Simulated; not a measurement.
# FeSb: a trial structure relaxed, part 2 of 2

Where does FeSb go from the start given, structure reported for this formula (P6_3/mmc, No. 194)?

DFT PBE, scalar-relativistic, plane waves, PAW.

## 4. Changed: occupations.method tetrahedron_uncorrected, width left out

The COD entry's cell or inner coordinates are ideal or old and differ from later refinements, so a difference from it is no clean test against experiment.

File input.yaml:

```yaml
crystal:
  lattice:
    - [4.0227154356, 0.0, 0.0]
    - [-2.0113577178, 3.4837737595, 0.0]
    - [0.0, 0.0, 5.0055690659]
  atoms:
    - { symbol: Fe, position: [0.0, 0.0, 0.0], spin: 1.81 }
    - { symbol: Fe, position: [0.0, 0.0, 0.5], spin: 1.81 }
    - { symbol: Sb, position: [0.3333333333, 0.6666666667, 0.25] }
    - { symbol: Sb, position: [0.6666666667, 0.3333333333, 0.75] }
basis:
  ecutwfc: 420
kpoints:
  mp_grid: { grid: [12, 12, 10] }
hamiltonian:
  xc: pbe
scf:
  occupations: { method: tetrahedron_uncorrected }
output:
  forces: true
  eigenvalues: true
  stress: true
magnetization:
  spin_polarized: true
```

Run with:

```sh
$ dft run input.yaml --threads 1 --pin off --max-ram 2560MiB --backend cpu --events-out ev --progress --plain --runs-dir out
```

Log (excerpt; [...] marks lines left out):

```text
Warning: RAYON_NUM_THREADS=1 ignored (pool sized by the plan → 1); use --threads N
[...]
Pseudopotentials: kind: paw
Pseudopotential: Fe, paw, valence charge 16, recommended cutoff 420 eV (normal), Fe.paw
Pseudopotential: Sb, paw, valence charge 15, recommended cutoff 420 eV (normal), Sb.paw
Functional definition: PBE
[...]
Crystal: 4 atoms, lattice volume = 70.149 Å³
Basis set: ecut = 420 eV, 1385 PW (Γ), exchange–correlation on 54×54×72 points (8 copies of the dense FFT grid, shifted against one another)
Bands: 40, of which v1, the nominal top of the filled ones, is band 31 counted from 1 (30 counted from 0)
Symmetry: 24 space group operations
Space group: P63/mmc (ITA 194), of the structure as read, at distance tolerance 4.1e-5 Å
Magnetic group: BNS 194.263 (UNI 1493), of the structure as read, at distance tolerance 4.1e-5 Å
k-points: 114 of 1440
[...]
Starting moments: Σ|m| = 3.62 μB on 2 of 4 sites
[...]
Absolute magnetization: 2.9855 μB (∫|ρ↑−ρ↓|, with the PAW one-centre terms)
Spin contamination: 0.0917 ħ² per cell (⟨S²⟩ above its minimum at these occupations)
Per-site moments (μB) at R_I (Å): [(1.3295017080906768, 1.032398619841875), (1.3295017080906766, 1.032398619841875), (-0.05691840475950557, 1.0882546222513203), (-0.05691840475950555, 1.0882546222513203)]
Free energy (F): -21929.779765 eV
[...]
E sigma→0 (E₀):  -21929.779765 eV
Entropy (-TS):   -0.000175 eV (-0.044 meV/atom)
Fermi energy:    14.987606 eV
[...]
--- Forces (eV/Å), atoms counted from 1 ---
  atom   1  Fe     0.00000000    -0.00000000    -0.00000000
  atom   2  Fe     0.00000000     0.00000000     0.00000000
  atom   3  Sb    -0.00000000    -0.00000000     0.00000000
  atom   4  Sb     0.00000000     0.00000000    -0.00000000
[...]
--- Stress (GPa, compression-positive) ---
       -0.257848      -0.000000       0.000000
       -0.000000      -0.257848      -0.000000
        0.000000      -0.000000      -0.050410
  P = ⅓ Tr σ = -0.1887 GPa (-1.887 kbar)
--- Band table (eV; the first three rows and the last of 228) ---
[...]
```

Run time: 79 s. Hardware: 1 thread of Arm Neoverse V1, shared host; peak memory 0.68 GiB.

```
    run     ending        energy change  pressure (GPa)  gap (eV)  abs. moment (μB)  force (eV/Å)  cycles     time
 step 3  converged                    0             0.0      0.00              3.11          0.00       -  4.8 min
variant  converged  +8.1 meV/atom (σ→0)            -0.2      0.00              2.99          0.00      18     79 s
```

Changing the smearing moves the energy by +8.1 meV/atom (σ→0 values), and the absolute moment goes from 3.11 to 2.99 μB.

## 5. Results

What follows sums up all 2 parts. Changes of volume or cell count from the first structure of part 1.

Formation energies count from the elements, computed with the same settings in runs not shown here.

```
                          quantity                                                                       value
                              cell  a = 4.023 Å, b = 4.023 Å, c = 5.006 Å, α = 90.00°, β = 90.00°, γ = 120.00°
                       space group                                                          P6_3/mmc (No. 194)
                            volume                                                               17.54 Å³/atom
                   gap on the mesh                                                                none (metal)
formation energy from the elements                                                              +0.033 eV/atom
                    largest moment                                                                     1.38 μB
```

**Reading.** The space group stayed P6_3/mmc, and from the first guess the volume went from 18.31 to 17.54 Å³/atom. The formation energy of +0.03 eV/atom is positive, so the elements lie lower than this structure; another structure of the compound can lie lower. The runs treat Sb without spin-orbit coupling.
